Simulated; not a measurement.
**CHF3 on HfO2 (111)**

This session takes HfO2 and sets out to adsorb CHF3 from several starts and take the binding apart.

Computed with an electronic-structure code (DFT PBE+D3(BJ), scalar-relativistic, plane waves, PAW, unless a step's input says otherwise).

1 further run of the same task is left out (set aside as unsound or not needed).

## 1. Starting point

Symmetry: P3m1, No. 156, trigonal system. The conventional cell has a = 3.587 Å, b = 3.587 Å, c = 23.322 Å, α = 90.00°, β = 90.00°, γ = 120.00°. O (site symmetry 3m) is surrounded by 3 Hf at 2.20 Å. Around Hf (site symmetry 3m) lie 7 O at 2.20 Å. O (site symmetry 3m) has 4 Hf at 2.19 to 2.20 Å in its first shell of neighbours. Around Hf (site symmetry 3m) lie 8 O at 2.16 to 2.20 Å. O (site symmetry 3m) has 4 Hf at 2.15 to 2.20 Å in its first shell of neighbours. Around O (site symmetry 3m) lie 4 Hf at 2.16 to 2.20 Å. Hf (site symmetry 3m) has 7 O at 2.15 to 2.22 Å in its first shell of neighbours. Only part of the 9 independent sites is listed.

Structure file:

```
O Hf
1.0
     7.17414    0.00000    0.00000
    -3.58707    6.21299    0.00000
     0.00000    0.00000   23.32208
O Hf
24 12
Direct
  0.50000 0.50000 0.34302
  0.50000 0.00000 0.34302
  0.00000 0.50000 0.34302
  0.00000 0.00000 0.34302
  0.66667 0.33333 0.40581
  0.66667 0.83333 0.40581
  0.16667 0.33333 0.40581
  0.16667 0.83333 0.40581
  0.83333 0.66667 0.46860
  0.83333 0.16667 0.46860
  0.33333 0.66667 0.46860
  0.33333 0.16667 0.46860
  0.00000 0.50000 0.53159
  0.00000 0.00000 0.53159
  0.50000 0.50000 0.53159
  0.50000 0.00000 0.53159
  0.16667 0.83333 0.59218
  0.16667 0.33333 0.59218
  0.66667 0.83333 0.59218
  0.66667 0.33333 0.59218
  0.33333 0.66667 0.65787
  0.33333 0.16667 0.65787
  0.83333 0.66667 0.65787
  0.83333 0.16667 0.65787
  0.33333 0.16667 0.37442
  0.33333 0.66667 0.37442
  0.83333 0.16667 0.37442
  0.83333 0.66667 0.37442
  0.66667 0.33333 0.49970
  0.66667 0.83333 0.49970
  0.16667 0.33333 0.49970
  0.16667 0.83333 0.49970
  0.00000 0.50000 0.62373
  0.00000 0.00000 0.62373
  0.50000 0.50000 0.62373
  0.50000 0.00000 0.62373
```

Miller indices refer to the conventional cell of the relaxed bulk, Fm-3m (No. 225): a = 5.073 Å, b = 5.073 Å, c = 5.073 Å, α = 90.00°, β = 90.00°, γ = 90.00°.

This (111) slab, 7.3 Å thick as cut, with 16 Å of vacuum, in a 2×2 surface cell; its outer planes are O (top) and O (bottom), was relaxed beforehand with its lower half held: -202338.5011 eV, gap on the mesh 4.19 eV, ionisation potential 6.91 eV (top face), 6.34 eV (bottom face), electron affinity 2.72 eV (top face), 2.15 eV (bottom face), dipole along +c -0.139 e·Å per cell.

## 2. CHF3, tilted, over a top (O) site

Contents of input.yaml:

```yaml
crystal:
  lattice:
    - [7.174141898, 0.0, 0.0]
    - [-3.587070949, 6.212989134, 0.0]
    - [0.0, 0.0, 27.1471779135]
  atoms:
    - { symbol: O, position: [0.5, 0.5, 0.2946899315] }
    - { symbol: O, position: [0.5, 0.0, 0.2946899315] }
    - { symbol: O, position: [0.0, 0.5, 0.2946899315] }
    - { symbol: O, position: [0.0, 0.0, 0.2946899315] }
    - { symbol: Hf, position: [0.3333333333, 0.1666666667, 0.3216617145] }
    - { symbol: Hf, position: [0.3333333333, 0.6666666667, 0.3216617145] }
    - { symbol: Hf, position: [0.8333333333, 0.1666666667, 0.3216617145] }
    - { symbol: Hf, position: [0.8333333333, 0.6666666667, 0.3216617145] }
    - { symbol: O, position: [0.6666666667, 0.3333333333, 0.3486334975] }
    - { symbol: O, position: [0.6666666667, 0.8333333333, 0.3486334975] }
    - { symbol: O, position: [0.1666666667, 0.3333333333, 0.3486334975] }
    - { symbol: O, position: [0.1666666667, 0.8333333333, 0.3486334975] }
    - { symbol: O, position: [0.8333333333, 0.6666666667, 0.4025770635] }
    - { symbol: O, position: [0.8333333333, 0.1666666667, 0.4025770635] }
    - { symbol: O, position: [0.3333333333, 0.6666666667, 0.4025770635] }
    - { symbol: O, position: [0.3333333333, 0.1666666667, 0.4025770635] }
    - { symbol: Hf, position: [0.6666666667, 0.3333333333, 0.4292883762] }
    - { symbol: Hf, position: [0.6666666667, 0.8333333333, 0.4292883762] }
    - { symbol: Hf, position: [0.1666666667, 0.3333333333, 0.4292883762] }
    - { symbol: Hf, position: [0.1666666667, 0.8333333333, 0.4292883762] }
    - { symbol: O, position: [0.0, 0.5, 0.4566903825] }
    - { symbol: O, position: [0.0, 0.0, 0.4566903825] }
    - { symbol: O, position: [0.5, 0.5, 0.4566903825] }
    - { symbol: O, position: [0.5, 0.0, 0.4566903825] }
    - { symbol: O, position: [0.1666666667, 0.8333333333, 0.5087405485] }
    - { symbol: O, position: [0.1666666667, 0.3333333333, 0.5087405485] }
    - { symbol: O, position: [0.6666666667, 0.8333333333, 0.5087405485] }
    - { symbol: O, position: [0.6666666667, 0.3333333333, 0.5087405485] }
    - { symbol: Hf, position: [0.0, 0.5, 0.5358490056] }
    - { symbol: Hf, position: [0.0, 0.0, 0.5358490056] }
    - { symbol: Hf, position: [0.5, 0.5, 0.5358490056] }
    - { symbol: Hf, position: [0.5, 0.0, 0.5358490056] }
    - { symbol: O, position: [0.3333333333, 0.6666666667, 0.5651768924] }
    - { symbol: O, position: [0.3333333333, 0.1666666667, 0.5651768924] }
    - { symbol: O, position: [0.8333333333, 0.6666666667, 0.5651768924] }
    - { symbol: O, position: [0.8333333333, 0.1666666667, 0.5651768924] }
    - { symbol: F, position: [0.7708423282, 0.4449130676, 0.6548436713] }
    - { symbol: C, position: [0.8268679224, 0.3172996732, 0.6819367269] }
    - { symbol: F, position: [0.8333333333, 0.1666666667, 0.6513736974] }
    - { symbol: F, position: [0.6762744121, 0.2133219695, 0.7186035216] }
    - { symbol: H, position: [0.9876081777, 0.4193105801, 0.698792991] }
basis:
  ecutwfc: 420
kpoints:
  mp_grid: { grid: [3, 3, 1] }
hamiltonian:
  xc: pbe
  dispersion: d3bj
scf:
  occupations: { method: gaussian, width: 0.05 }
output:
  forces: true
  eigenvalues: true
  write_density: true
  write_potential: true
  elf: true
  volumetric_format: npy
relax:
  adjacent_minimum: "off"
  f_tol: 0.04
  max_steps: 100
  constraints: [{ sites: [0, 1, 2, 3, 4, 5, 6, 7, 8, 9, 10, 11, 12, 13, 14, 15] }]
efield:
  axis: 3
  dipole_correction: true
  ramp_width: 0.04
```

Run with:

```sh
$ dft run input.yaml --threads 8 --pin off --max-ram 20480MiB --backend cpu --events-out ev --progress --plain --runs-dir out
```

The log of the run:

```text
Warning: RAYON_NUM_THREADS=8 ignored (pool sized by the plan → 8); use --threads N
Engine: dft, aarch64-unknown-linux-gnu
Pseudopotentials: kind: paw
Pseudopotential: O, paw, valence charge 6, recommended cutoff 420 eV (normal), O.paw
Pseudopotential: Hf, paw, valence charge 26, recommended cutoff 420 eV (normal), Hf.paw
Pseudopotential: F, paw, valence charge 7, recommended cutoff 420 eV (normal), F.paw
Pseudopotential: C, paw, valence charge 4, recommended cutoff 420 eV (normal), C.paw
Pseudopotential: H, paw, valence charge 1, recommended cutoff 420 eV (normal), H.paw
Functional definition: PBE
  parameter kappa = 0.804
  parameter beta = 0.06672455060314922
  exchange = pbe_x(kappa = kappa, mu = beta*pi^2/3)
  correlation = pbe_c(beta = beta)
Crystal: 41 atoms, lattice volume = 1210.028 Å³
Basis set: ecut = 420 eV, 23521 PW (Γ), exchange–correlation on 96×96×384 points (8 copies of the dense FFT grid, shifted against one another)
Bands: 290, of which v1, the nominal top of the filled ones, is band 241 counted from 1 (240 counted from 0)
Symmetry: 1 space group operations
Space group: P1 (ITA 1), of the structure as read, at distance tolerance 1.1e-4 Å
k-points: 5 of 9 (time reversal used)
Non-local potential: O, projectors of the file, l = 0: 2, l = 1: 2, l = 2: 1
Non-local potential: Hf, projectors of the file, l = 0: 3, l = 1: 2, l = 2: 2, l = 3: 3
Non-local potential: F, projectors of the file, l = 0: 2, l = 1: 2, l = 2: 1
Non-local potential: C, projectors of the file, l = 0: 2, l = 1: 2, l = 2: 1
Non-local potential: H, projectors of the file, l = 0: 2, l = 1: 1
PAW form: soft (Blöchl's): semilocal exchange-correlation on the pseudo side does not see the compensation charge
PAW one-centre angular grid: O, 110 points (default); XC on 64 Gauss nodes
PAW one-centre angular grid: Hf, 590 points (default); XC on 64 Gauss nodes
PAW one-centre angular grid: F, 110 points (default); XC on 64 Gauss nodes
PAW one-centre angular grid: C, 110 points (default); XC on 64 Gauss nodes
PAW one-centre angular grid: H, 110 points (default); XC on 64 Gauss nodes
Initial density: superposition of atomic densities (neutral atoms: chi_scale 0, normalization atom), corrected by the library's trained network
Initial wavefunctions: pseudopotential atomic-orbital guess
Functional: x = pbe(κ = 0.804, μ = 0.2195149727645171), c = pbe(β = 0.06672455060314922)
SCF iter   1: F=—  HF=-205029.107147 eV  |F-HF|=—  |Δ(HF+E_count)|=         —  Δρ=2.86e-3  dr2=1.28e-1  ethr=1.77e-3  p=-0.237 e·Å  D=-3.55e-2 V/Å  ΔV_dip=0.96 eV  dr2_dipole=6.90e-3  V_vac-E_F(+/−)=5.19/4.23 eV  ⟨swp⟩=7.0  Hψ=5888  notcnv=0  defer=42
efield: sawtooth ramp at fractional position 0.9866 (placed from the atoms, in the widest stretch of the axis that holds none; the zero of the levels goes with the place), width 0.0400; the density the first Hamiltonian is built on has a dipole p = -0.237 e·Å; the dipole correction subtracts the counter field D = -3.55e-2 V/Å, which shifts the + side's vacuum level by +0.96 eV against the − side's; the planar-averaged density in the ramp window peaks in size at 3.3e-5 e/Å³
preconditioner: auto → Resta (q_TF=auto, 2.340 Å⁻¹)  ε∞=2.7  [insulator: Δε(μ)=4.150 eV  Ē_g=17.581 eV  σ=0.050 eV  W_gap=1.00  n_scr=278 (ndim 8)  ℏωp=22.8 eV  f_vac=0.611  D(μ)=0.00/eV (n_scr^D=0)  ε∞_Penn≈2.7  vacuum switching on, ρ_ref=2.2e-2 e/Å³]
SCF iter   2: F=—  HF=-205029.090864 eV  |F-HF|=—  |Δ(HF+E_count)|=   1.63e-2  Δρ=1.56e-3  dr2=2.88e-2  ethr=2.65e-5  p=-0.112 e·Å  D=-1.68e-2 V/Å  ΔV_dip=0.46 eV  dr2_dipole=8.97e-4  V_vac-E_F(+/−)=4.70/4.24 eV  ⟨swp⟩=2.0  Hψ=2858  notcnv=0  defer=196
SCF iter   3: F=—  HF=-205029.089739 eV  |F-HF|=—  |Δ(HF+E_count)|=   1.12e-3  Δρ=7.32e-4  dr2=9.82e-3  ethr=5.97e-6  p=-0.056 e·Å  D=-8.35e-3 V/Å  ΔV_dip=0.23 eV  dr2_dipole=8.31e-5  V_vac-E_F(+/−)=4.47/4.24 eV  ⟨swp⟩=2.0  Hψ=2133  notcnv=0  defer=196
[... 67 lines left out ...]
  atom  24  O      0.00486690    -0.00072074     0.00181031
  atom  25  O     -0.00581031     0.00042234     0.00526207
  atom  26  O     -0.00791978    -0.00659235     0.00940803
  atom  27  O      0.00287550     0.00903510     0.00238922
  atom  28  O      0.00536750    -0.00243931    -0.00141699
  atom  29  Hf    -0.00372143    -0.00641133    -0.00161173
  atom  30  Hf    -0.00795195    -0.00166303    -0.00957251
  atom  31  Hf     0.00566076     0.00215985    -0.00676170
  atom  32  Hf     0.00435923     0.00187981    -0.00504223
  atom  33  O     -0.00379737    -0.00507684     0.00105636
  atom  34  O     -0.00034654     0.00286827     0.00243981
  atom  35  O      0.00252958    -0.00389561    -0.00176740
  atom  36  O      0.00382302     0.00691564    -0.00364793
  atom  37  F      0.00053265    -0.01978316    -0.00281871
  atom  38  C      0.00562556     0.00194977     0.00937580
  atom  39  F      0.00350846     0.01409488    -0.00287446
  atom  40  F      0.00598670     0.00405388    -0.00853271
  atom  41  H     -0.01726716     0.00064380     0.00606771
  max |Σ_I F_I| component: 1.72e-4 eV/Å
--- Band table (eV; the first three rows and the last of 5) ---
[... 4 lines left out ...]
--- Relaxed structure (38 steps of the walk, 36 accepted, 0 SCFs on fresh bases) ---
  F+E_penalty+E_count = -205029.58082839 eV   max|allowed force component| = 1.978e-2 eV/Å
  atoms:
    - { symbol: O, position: [0.5, 0.5, 0.2946899315] }
    - { symbol: O, position: [0.5, 0.0, 0.2946899315] }
    - { symbol: O, position: [0.0, 0.5, 0.2946899315] }
    - { symbol: O, position: [0.0, 0.0, 0.2946899315] }
    - { symbol: Hf, position: [0.3333333333, 0.1666666667, 0.3216617145] }
    - { symbol: Hf, position: [0.33333333330000003, 0.6666666667000001, 0.3216617145] }
    - { symbol: Hf, position: [0.8333333333, 0.1666666667, 0.3216617145] }
    - { symbol: Hf, position: [0.8333333333, 0.6666666667000001, 0.3216617145] }
    - { symbol: O, position: [0.6666666667, 0.3333333333, 0.3486334975] }
    - { symbol: O, position: [0.6666666667, 0.8333333333, 0.3486334975] }
    - { symbol: O, position: [0.16666666670000002, 0.3333333333, 0.3486334975] }
    - { symbol: O, position: [0.16666666670000002, 0.8333333333, 0.3486334975] }
    - { symbol: O, position: [0.8333333333, 0.6666666667000001, 0.40257706349999994] }
    - { symbol: O, position: [0.8333333333, 0.1666666667, 0.40257706349999994] }
    - { symbol: O, position: [0.33333333330000003, 0.6666666667000001, 0.40257706349999994] }
    - { symbol: O, position: [0.3333333333, 0.1666666667, 0.40257706349999994] }
    - { symbol: Hf, position: [0.6666807144056887, 0.3332918882583768, 0.4295024502054217] }
    - { symbol: Hf, position: [0.6668046272403694, 0.8332428726914858, 0.42931438697960733] }
    - { symbol: Hf, position: [0.1669053438996895, 0.3332438266009482, 0.42897998457232145] }
    - { symbol: Hf, position: [0.16662490682525988, 0.8333242600425198, 0.429334631106934] }
    - { symbol: O, position: [-0.0013859277241349832, 0.5023787091609206, 0.45640616072274526] }
    - { symbol: O, position: [0.00024311023656823478, -0.0029444258876304024, 0.4569312332265464] }
    - { symbol: O, position: [0.5030211498874786, 0.5001881152834181, 0.4574206482757441] }
    - { symbol: O, position: [0.4982608527559361, 0.0004164206160982054, 0.45609376356626424] }
    - { symbol: O, position: [0.17178851490445762, 0.8329673447647691, 0.509723195784911] }
    - { symbol: O, position: [0.16353344672543108, 0.3342705983775801, 0.5071685510441724] }
    - { symbol: O, position: [0.6644670821061965, 0.8389742617744982, 0.5085828126960632] }
    - { symbol: O, position: [0.6682704544085473, 0.3269130324027429, 0.5096554901757263] }
    - { symbol: Hf, position: [0.0015727022230374033, 0.4985079874196801, 0.5355292543668845] }
    - { symbol: Hf, position: [0.00032568928737804214, 0.0020984895884124553, 0.5359534330005603] }
    - { symbol: Hf, position: [0.4987575409393125, 0.4999700737891407, 0.5364706683750935] }
    - { symbol: Hf, position: [0.498993530236662, -0.00160858386816252, 0.5356879736769468] }
    - { symbol: O, position: [0.3330020668765994, 0.6590804354831662, 0.565516963768292] }
    - { symbol: O, position: [0.32948510411785537, 0.17177948607644214, 0.5643826260435665] }
    - { symbol: O, position: [0.8308423652707939, 0.6685215083690409, 0.5638095532187349] }
    - { symbol: O, position: [0.842563979479617, 0.167925041463394, 0.5668368766858589] }
    - { symbol: F, position: [0.7026705306880339, 0.34581659639003315, 0.6637814809863813] }
    - { symbol: C, position: [0.6794204944913079, 0.14935533608079687, 0.671515598241576] }
    - { symbol: F, position: [0.4993254812011346, 0.0017964137331648565, 0.6470256860091783] }
    - { symbol: F, position: [0.6465376313060573, 0.10392536254133608, 0.7198721075189075] }
    - { symbol: H, position: [0.8201173639024768, 0.1434913204400341, 0.6577406741776718] }
```

Run time: 32 min. Hardware: 8 threads of Arm Neoverse V2, shared host; peak memory 7.2 GiB.

The steps of the relaxation:

| step | energy from step 1 (eV/cell) | largest force component (eV/Å) |
| --- | --- | --- |
| 1 | 0.0000 | 1.7629 |
| 2 | -0.2415 | 0.6441 |
| 3 | -0.3174 | 0.1818 |
| 4 | -0.3511 | 0.0671 |
| 5 | -0.3660 | 0.1526 |
| 6 | -0.3729 | 0.0886 |
| 7 | -0.3609 | 0.3198 |
| 8 | -0.3747 | 0.0468 |
| 9 | -0.3770 | 0.1649 |
| 10 | -0.3789 | 0.1613 |
| 11 | -0.3814 | 0.1752 |
| 12 | -0.3838 | 0.2136 |
| 13 | -0.3872 | 0.2292 |
| 14 | -0.3906 | 0.3430 |
| 15 | -0.3971 | 0.2912 |
| 16 | -0.3974 | 0.2871 |
| 17 | -0.4068 | 0.1990 |
| 18 | -0.4147 | 0.2457 |
| 19 | -0.4217 | 0.2472 |
| 20 | -0.4283 | 0.2669 |
| 21 | -0.4361 | 0.2291 |
| 22 | -0.4416 | 0.3807 |
| 23 | -0.4501 | 0.2768 |
| 24 | -0.4593 | 0.2787 |
| 25 | -0.4650 | 0.3843 |
| 26 | -0.4736 | 0.2281 |
| 27 | -0.4760 | 0.2489 |
| 28 | -0.4800 | 0.1836 |
| 29 | -0.4845 | 0.0599 |
| 30 | -0.4842 | 0.2313 |
| 31 | -0.4869 | 0.0213 |
| 32 | -0.4885 | 0.0558 |
| 33 | -0.4900 | 0.1080 |
| 34 | -0.4906 | 0.1180 |
| 35 | -0.4909 | 0.0952 |
| 36 | -0.4914 | 0.0630 |
| 37 | -0.4917 | 0.0199 |
| 38 | -0.4917 | 0.0198 |

Step 1 is the start. Steps 7, 30 were tried and not accepted.

A dipole layer in the vacuum cancels the field that periodic copies would set up if the slab's two faces differ.

Atoms 1, 2, 3, 4, 5, 6, 7, 8, 9, 10, 11, 12, 13, 14, 15, 16, counted from 1, stay fixed.

This gives gap on the mesh 4.14 eV; ionisation potential 7.03 eV (top face), 6.30 eV (bottom face); electron affinity 2.89 eV (top face), 2.16 eV (bottom face); dipole along +c -0.180 e·Å per cell.

Density in a lattice plane of the grid's cell (edges 7.17 and 27.15 Å, at 0.664 of the third edge), which holds O and Hf and C and F.

Values in e/Å³, 12 rows by 6 columns:
```
 0.00  0.00  0.00  0.00  0.00  0.00
 0.00  0.00  0.00  0.00  0.00  0.00
 0.08  0.29  0.01  0.00  0.00  0.00
 0.20  1.49 10.00  0.04  0.00  0.00
 0.10  0.09  0.02  0.10  0.11  0.02
 0.20  0.21  6.16  0.15  0.16  6.53
 0.25  0.26 20.86  0.25  0.26 21.15
 0.25  0.26  4.14  0.25  0.26  4.15
 0.02  0.02  0.00  0.02  0.02  0.00
 0.00  0.00  0.00  0.00  0.00  0.00
 0.00  0.00  0.00  0.00  0.00  0.00
 0.00  0.00  0.00  0.00  0.00  0.00
```
Columns run along the first of these edges and rows up along the second, over one cell in 6 and 12 even steps from the bottom left corner. Atoms in the plane (fractional): O at (0.33, 0.35), O at (0.83, 0.35), Hf at (0.33, 0.43), Hf at (0.83, 0.43), O at (0.84, 0.51), O at (0.33, 0.51), C at (0.15, 0.67), F at (0.10, 0.72).

ELF in the same plane.

Ten even steps from '0' (0.00) to '9' (0.82):
```
000000
000000
000000
000000
470000
485100
149100
000120
105114
226116
119119
116116
123123
212212
210210
000000
000000
000000
000000
000000
```
Columns run along the first of these edges and rows up along the second, over one cell in 6 and 20 even steps from the bottom left corner. Atoms in the plane (fractional): O at (0.33, 0.35), O at (0.83, 0.35), Hf at (0.33, 0.43), Hf at (0.83, 0.43), O at (0.84, 0.51), O at (0.33, 0.51), C at (0.15, 0.67), F at (0.10, 0.72).

Both are smooth fields of the valence electrons: close to the nuclei they are not physical.

Maxima of ELF outside the ion cores: 1.00 at H; 0.86 beside F, off the lines to its neighbours, 0.6 Å from F; 0.85 in the shell around O, 0.6 Å from O.

[end of part 1 of 4]
